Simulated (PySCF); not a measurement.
**LiCd at other levels of theory**

What do other methods print for LiCd?

Method: method and basis as typed in the scripts; program: PySCF 2.14.0.

5 further runs of the same task are left out: 2 for a known fault of the program, 3 that didn't finish.

## Step 1: The starting structure

LiCd: 2 atoms, charge 0, spin multiplicity 2.

Bond lengths: Li1–Cd2 2.551 Å.

## Step 2: Base script

Contents of input.py:

```python
from pyscf import gto, dft

mol = gto.M(
    atom='Li 0 0 0; Cd 0 0 2.551',
    basis='sbkjc',
    ecp={'Li': 'sbkjc', 'Cd': 'sbkjc'},
    charge=0,
    spin=1,
    verbose=4,
)
mf = dft.UKS(mol, xc='bp86')
mf.kernel()
mf.mulliken_pop()
mf.dip_moment()
print('orbital energies (hartree):', [e[max(0, n-3):n+3].round(4) for e, n in zip(mf.mo_energy, mol.nelec)])
```

Launch:

```console
OMP_NUM_THREADS=1 python input.py
```

The program printed:

```text
PySCF version 2.14.0

[INPUT] verbose = 4
[INPUT] num. atoms = 2
[INPUT] num. electrons = 21
[INPUT] charge = 0
[INPUT] spin (= nelec alpha-beta = 2S) = 1
[INPUT] symmetry False subgroup None
[INPUT] Mole.unit = angstrom
[INPUT] Symbol           X                Y                Z      unit          X                Y                Z       unit  Magmom
[INPUT]  1 Li     0.000000000000   0.000000000000   0.000000000000 AA    0.000000000000   0.000000000000   0.000000000000 Bohr   0.0
[INPUT]  2 Cd     0.000000000000   0.000000000000   2.551000000000 AA    0.000000000000   0.000000000000   4.820691343765 Bohr   0.0

nuclear repulsion = 4.14878252387299
number of shells = 15
number of NR pGTOs = 73
number of NR cGTOs = 39
basis = sbkjc
ecp = {'Li': 'sbkjc', 'Cd': 'sbkjc'}

******** <class 'pyscf.dft.uks.UKS'> ********
method = UKS
initial guess = minao
damping factor = 0
level_shift factor = 0
DIIS = <class 'pyscf.scf.diis.CDIIS'>
diis_start_cycle = 1
diis_space = 8
diis_damp = 0
SCF conv_tol = 1e-09
SCF conv_tol_grad = None
SCF max_cycles = 50
direct_scf = True
direct_scf_tol = 1e-13
number electrons alpha = 11  beta = 10
XC library pyscf.dft.libxc version 7.0.0
    S. Lehtola, C. Steigemann, M. J.T. Oliveira, and M. A.L. Marques.,  SoftwareX 7, 1–5 (2018)
XC functionals = bp86
    A. D. Becke.,  Phys. Rev. A 38, 3098 (1988)
    J. P. Perdew.,  Phys. Rev. B 33, 8822 (1986)
radial grids:
    Treutler-Ahlrichs [JCP 102, 346 (1995); DOI:10.1063/1.469408] (M4) radial grids

becke partition: Becke, JCP 88, 2547 (1988); DOI:10.1063/1.454033
pruning grids: <function nwchem_prune>
grids dens level: 3
symmetrized grids: False
atomic radii adjust function: <function treutler_atomic_radii_adjust>
small_rho_cutoff = 0
Set gradient conv threshold to 3.16228e-05
tot grids = 36112
init E= -138.606687692404
[... the frontier-level lines of each cycle are left out ...]

cycle= 1 E= -123.092058871115  delta_E= 15.5  |g|= 8.26  |ddm|=    9

cycle= 2 E= -154.03718041982  delta_E= -30.9  |g|= 6.07  |ddm|= 10.9
cycle= 3 E= -166.340887797787  delta_E= -12.3  |g|= 1.11  |ddm|= 6.54
cycle= 4 E= -166.937225214188  delta_E= -0.596  |g|= 0.799  |ddm|= 3.61
cycle= 5 E= -167.172192931023  delta_E= -0.235  |g|= 0.153  |ddm|= 0.715
cycle= 6 E= -167.181510681662  delta_E= -0.00932  |g|= 0.0403  |ddm|= 0.326
cycle= 7 E= -167.183849960968  delta_E= -0.00234  |g|= 0.00927  |ddm|= 0.148
cycle= 8 E= -167.18398155194  delta_E= -0.000132  |g|= 0.00316  |ddm|= 0.0524
cycle= 9 E= -167.184004282591  delta_E= -2.27e-05  |g|= 0.000137  |ddm|= 0.0166
cycle= 10 E= -167.184004313863  delta_E= -3.13e-08  |g|= 3.83e-05  |ddm|= 0.00104
cycle= 11 E= -167.184004315376  delta_E= -1.51e-09  |g|= 7.89e-06  |ddm|= 0.000198
cycle= 12 E= -167.18400431554  delta_E= -1.64e-10  |g|= 5.83e-07  |ddm|= 4.41e-05
Extra cycle  E= -167.184004315541  delta_E= -5.68e-13  |g|= 4.02e-07  |ddm|= 3.46e-06
converged SCF energy = -167.184004315541  <S^2> = 0.75129098  2S+1 = 2.0012906
 ** Mulliken pop       alpha | beta **
pop of  0 Li 2s        0.75963 | 0.14232
pop of  0 Li 3s        0.04397 | -0.01594
pop of  0 Li 2px       0.00200 | 0.00173
pop of  0 Li 2py       0.00200 | 0.00173
pop of  0 Li 2pz       0.12175 | 0.11300
pop of  0 Li 3px      -0.00009 | -0.00008
pop of  0 Li 3py      -0.00009 | -0.00008
pop of  0 Li 3pz       0.00820 | -0.01873
pop of  1 Cd 4s        0.41617 | 0.41560
pop of  1 Cd 5s        0.46254 | 0.45537
pop of  1 Cd 6s        0.37442 | 0.34437
pop of  1 Cd 7s        0.57129 | 0.57246
pop of  1 Cd 4px       0.55796 | 0.55798
pop of  1 Cd 4py       0.55796 | 0.55798
pop of  1 Cd 4pz       0.56305 | 0.55838
pop of  1 Cd 5px       0.01204 | 0.01203
pop of  1 Cd 5py       0.01204 | 0.01203
pop of  1 Cd 5pz       0.11020 | 0.02107
pop of  1 Cd 6px      -0.00118 | -0.00118
pop of  1 Cd 6py      -0.00118 | -0.00118
pop of  1 Cd 6pz       0.14534 | -0.01381
pop of  1 Cd 7px       0.43112 | 0.43117
pop of  1 Cd 7py       0.43112 | 0.43117
pop of  1 Cd 7pz       0.42747 | 0.43057
pop of  1 Cd 4dxy      0.57399 | 0.57460
pop of  1 Cd 4dyz      0.57092 | 0.57281
pop of  1 Cd 4dz^2     0.56900 | 0.57005
pop of  1 Cd 4dxz      0.57092 | 0.57281
pop of  1 Cd 4dx2-y2    0.57399 | 0.57460
pop of  1 Cd 5dxy      0.31757 | 0.31785
pop of  1 Cd 5dyz      0.31585 | 0.31695
pop of  1 Cd 5dz^2     0.31561 | 0.31683
pop of  1 Cd 5dxz      0.31585 | 0.31695
pop of  1 Cd 5dx2-y2    0.31758 | 0.31785
pop of  1 Cd 6dxy      0.10844 | 0.10755
pop of  1 Cd 6dyz      0.11137 | 0.10858
pop of  1 Cd 6dz^2     0.11137 | 0.10846
pop of  1 Cd 6dxz      0.11137 | 0.10858
pop of  1 Cd 6dx2-y2    0.10844 | 0.10755
In total            11.00000 | 10.00000
 ** Mulliken atomic charges   ( Nelec_alpha | Nelec_beta ) **
charge of  0Li =     -0.16132  (     0.93738      0.22394 )
charge of  1Cd =      0.16132  (    10.06262      9.77606 )
Dipole moment(X, Y, Z, Debye):  0.00000, -0.00000, -0.27956
orbital energies (hartree): [array([-0.4429, -0.2376, -0.1094, -0.0749, -0.0749, -0.0605]), array([-0.4425, -0.4425, -0.2295, -0.0766, -0.0628, -0.0628])]
```

Run time: 1.7 s. Hardware: 1 thread of Intel Xeon Platinum 8559C, shared host; peak memory 0.17 GiB.

It gives: E(SCF) = -167.184004 Eh, 12 cycles, ⟨S²⟩ = 0.751, μ = 0.28 D.

The bond length is a typed value, not an optimised one.

## Step 3: Pw91

Run 1 changes functional: bp86 → pw91.

Changes to input.py since step 2:

```diff
@@ -10,3 +10,3 @@
 )
-mf = dft.UKS(mol, xc='bp86')
+mf = dft.UKS(mol, xc='pw91')
 mf.kernel()
```

Launch:

```console
OMP_NUM_THREADS=1 python input.py
```

The program printed:

```text
[... 37 set-up lines left out, the same as in an earlier log ...]
XC functionals = pw91
    J. P. Perdew. In P. Ziesche and H. Eschrig, editors, Proceedings of the 75. WE-Heraeus-Seminar and 21st Annual International Symposium on Electronic Structure of Solids, 11. Berlin, 1991. Akademie Verlag.
    J. P. Perdew, J. A. Chevary, S. H. Vosko, K. A. Jackson, M. R. Pederson, D. J. Singh, and C. Fiolhais.,  Phys. Rev. B 46, 6671 (1992)
    J. P. Perdew, J. A. Chevary, S. H. Vosko, K. A. Jackson, M. R. Pederson, D. J. Singh, and C. Fiolhais.,  Phys. Rev. B 48, 4978 (1993)
    J. P. Perdew. In P. Ziesche and H. Eschrig, editors, Proceedings of the 75. WE-Heraeus-Seminar and 21st Annual International Symposium on Electronic Structure of Solids, 11. Berlin, 1991. Akademie Verlag.
    J. P. Perdew, J. A. Chevary, S. H. Vosko, K. A. Jackson, M. R. Pederson, D. J. Singh, and C. Fiolhais.,  Phys. Rev. B 46, 6671 (1992)
    J. P. Perdew, J. A. Chevary, S. H. Vosko, K. A. Jackson, M. R. Pederson, D. J. Singh, and C. Fiolhais.,  Phys. Rev. B 48, 4978 (1993)
[... 11 set-up lines left out, the same as in an earlier log ...]
init E= -138.585024028239
[... the frontier-level lines of each cycle are left out ...]

cycle= 1 E= -123.206089695082  delta_E= 15.4  |g|= 8.27  |ddm|= 8.54

cycle= 2 E= -153.999544487893  delta_E= -30.8  |g|= 6.07  |ddm|= 10.6
cycle= 3 E= -166.320326663064  delta_E= -12.3  |g|= 1.09  |ddm|= 6.68
cycle= 4 E= -166.899501611147  delta_E= -0.579  |g|= 0.861  |ddm|= 3.66
cycle= 5 E= -167.11524587667  delta_E= -0.216  |g|= 0.242  |ddm|= 0.649
cycle= 6 E= -167.128588876263  delta_E= -0.0133  |g|= 0.116  |ddm|= 0.737
cycle= 7 E= -167.151283751463  delta_E= -0.0227  |g|= 0.0142  |ddm|= 0.388
cycle= 8 E= -167.151384257244  delta_E= -0.000101  |g|= 0.00236  |ddm|= 0.0446
cycle= 9 E= -167.151392768628  delta_E= -8.51e-06  |g|= 0.000894  |ddm|= 0.0145
cycle= 10 E= -167.151394644807  delta_E= -1.88e-06  |g|= 9.86e-05  |ddm|= 0.00509
cycle= 11 E= -167.151394665788  delta_E= -2.1e-08  |g|= 1.58e-05  |ddm|= 0.000526
cycle= 12 E= -167.151394666423  delta_E= -6.35e-10  |g|= 1.61e-06  |ddm|= 8.53e-05
Extra cycle  E= -167.151394666423  delta_E= -7.11e-13  |g|= 1.49e-06  |ddm|= 1.97e-05
converged SCF energy = -167.151394666423  <S^2> = 0.75121571  2S+1 = 2.0012153
 ** Mulliken pop       alpha | beta **
pop of  0 Li 2s        0.75878 | 0.13894
pop of  0 Li 3s        0.05256 | -0.01368
pop of  0 Li 2px       0.00200 | 0.00168
pop of  0 Li 2py       0.00200 | 0.00168
pop of  0 Li 2pz       0.12507 | 0.10882
pop of  0 Li 3px      -0.00010 | -0.00008
pop of  0 Li 3py      -0.00010 | -0.00008
pop of  0 Li 3pz       0.01420 | -0.01583
pop of  1 Cd 4s        0.41614 | 0.41560
pop of  1 Cd 5s        0.46620 | 0.45931
pop of  1 Cd 6s        0.36319 | 0.34233
pop of  1 Cd 7s        0.57128 | 0.57239
pop of  1 Cd 4px       0.55768 | 0.55772
pop of  1 Cd 4py       0.55768 | 0.55772
pop of  1 Cd 4pz       0.56258 | 0.55810
pop of  1 Cd 5px       0.01197 | 0.01195
pop of  1 Cd 5py       0.01197 | 0.01195
pop of  1 Cd 5pz       0.10659 | 0.02102
pop of  1 Cd 6px      -0.00117 | -0.00117
pop of  1 Cd 6py      -0.00117 | -0.00117
pop of  1 Cd 6pz       0.13942 | -0.01346
pop of  1 Cd 7px       0.43147 | 0.43151
pop of  1 Cd 7py       0.43147 | 0.43151
pop of  1 Cd 7pz       0.42796 | 0.43091
pop of  1 Cd 4dxy      0.57436 | 0.57503
pop of  1 Cd 4dyz      0.57127 | 0.57327
pop of  1 Cd 4dz^2     0.56937 | 0.57059
pop of  1 Cd 4dxz      0.57127 | 0.57327
pop of  1 Cd 4dx2-y2    0.57436 | 0.57503
pop of  1 Cd 5dxy      0.31793 | 0.31825
pop of  1 Cd 5dyz      0.31607 | 0.31720
pop of  1 Cd 5dz^2     0.31585 | 0.31710
pop of  1 Cd 5dxz      0.31607 | 0.31720
pop of  1 Cd 5dx2-y2    0.31793 | 0.31826
pop of  1 Cd 6dxy      0.10771 | 0.10672
pop of  1 Cd 6dyz      0.11081 | 0.10792
pop of  1 Cd 6dz^2     0.11080 | 0.10784
pop of  1 Cd 6dxz      0.11081 | 0.10792
pop of  1 Cd 6dx2-y2    0.10771 | 0.10672
In total            11.00000 | 10.00000
 ** Mulliken atomic charges   ( Nelec_alpha | Nelec_beta ) **
charge of  0Li =     -0.17588  (     0.95442      0.22146 )
charge of  1Cd =      0.17588  (    10.04558      9.77854 )
Dipole moment(X, Y, Z, Debye):  0.00000, -0.00000, -0.04304
orbital energies (hartree): [array([-0.4416, -0.2347, -0.1074, -0.074 , -0.074 , -0.0584]), array([-0.4411, -0.4411, -0.2257, -0.0702, -0.0587, -0.0587])]
```

It took 2 s on 1 thread of Intel Xeon Platinum 8559C, shared host.

This run: E(SCF) = -167.151395 Eh, 12 cycles, ⟨S²⟩ = 0.751, μ = 0.04 D.

## Step 4: SCF alone

Run 2 changes step after the SCF: analyze → none.

Changes to input.py since step 2:

```diff
@@ -12,3 +12,2 @@
 mf.kernel()
-mf.mulliken_pop()
 mf.dip_moment()
```

Launch:

```console
OMP_NUM_THREADS=1 python input.py
```

The program printed:

```text
[... 51 set-up lines left out, the same as in an earlier log ...]
init E= -138.606687692404
[... the frontier-level lines of each cycle are left out ...]

cycle= 1 E= -123.092058871115  delta_E= 15.5  |g|= 8.26  |ddm|=    9

cycle= 2 E= -154.03718041982  delta_E= -30.9  |g|= 6.07  |ddm|= 10.9
cycle= 3 E= -166.340887797787  delta_E= -12.3  |g|= 1.11  |ddm|= 6.54
cycle= 4 E= -166.937225214188  delta_E= -0.596  |g|= 0.799  |ddm|= 3.61
cycle= 5 E= -167.172192931023  delta_E= -0.235  |g|= 0.153  |ddm|= 0.715
cycle= 6 E= -167.181510681662  delta_E= -0.00932  |g|= 0.0403  |ddm|= 0.326
cycle= 7 E= -167.183849960968  delta_E= -0.00234  |g|= 0.00927  |ddm|= 0.148
cycle= 8 E= -167.18398155194  delta_E= -0.000132  |g|= 0.00316  |ddm|= 0.0524
cycle= 9 E= -167.184004282591  delta_E= -2.27e-05  |g|= 0.000137  |ddm|= 0.0166
cycle= 10 E= -167.184004313863  delta_E= -3.13e-08  |g|= 3.83e-05  |ddm|= 0.00104
cycle= 11 E= -167.184004315376  delta_E= -1.51e-09  |g|= 7.89e-06  |ddm|= 0.000198
cycle= 12 E= -167.18400431554  delta_E= -1.64e-10  |g|= 5.83e-07  |ddm|= 4.41e-05
Extra cycle  E= -167.184004315541  delta_E= -5.68e-13  |g|= 4.02e-07  |ddm|= 3.46e-06
converged SCF energy = -167.184004315541  <S^2> = 0.75129098  2S+1 = 2.0012906
Dipole moment(X, Y, Z, Debye):  0.00000, -0.00000, -0.27956
orbital energies (hartree): [array([-0.4429, -0.2376, -0.1094, -0.0749, -0.0749, -0.0605]), array([-0.4425, -0.4425, -0.2295, -0.0766, -0.0628, -0.0628])]
```

Wall time 1.5 s (1 thread of Intel Xeon Platinum 8559C, shared host).

This run: E(SCF) = -167.184004 Eh (no change), 12 cycles, ⟨S²⟩ = 0.751, μ = 0.28 D.

(Continued in part 2 of 3.)
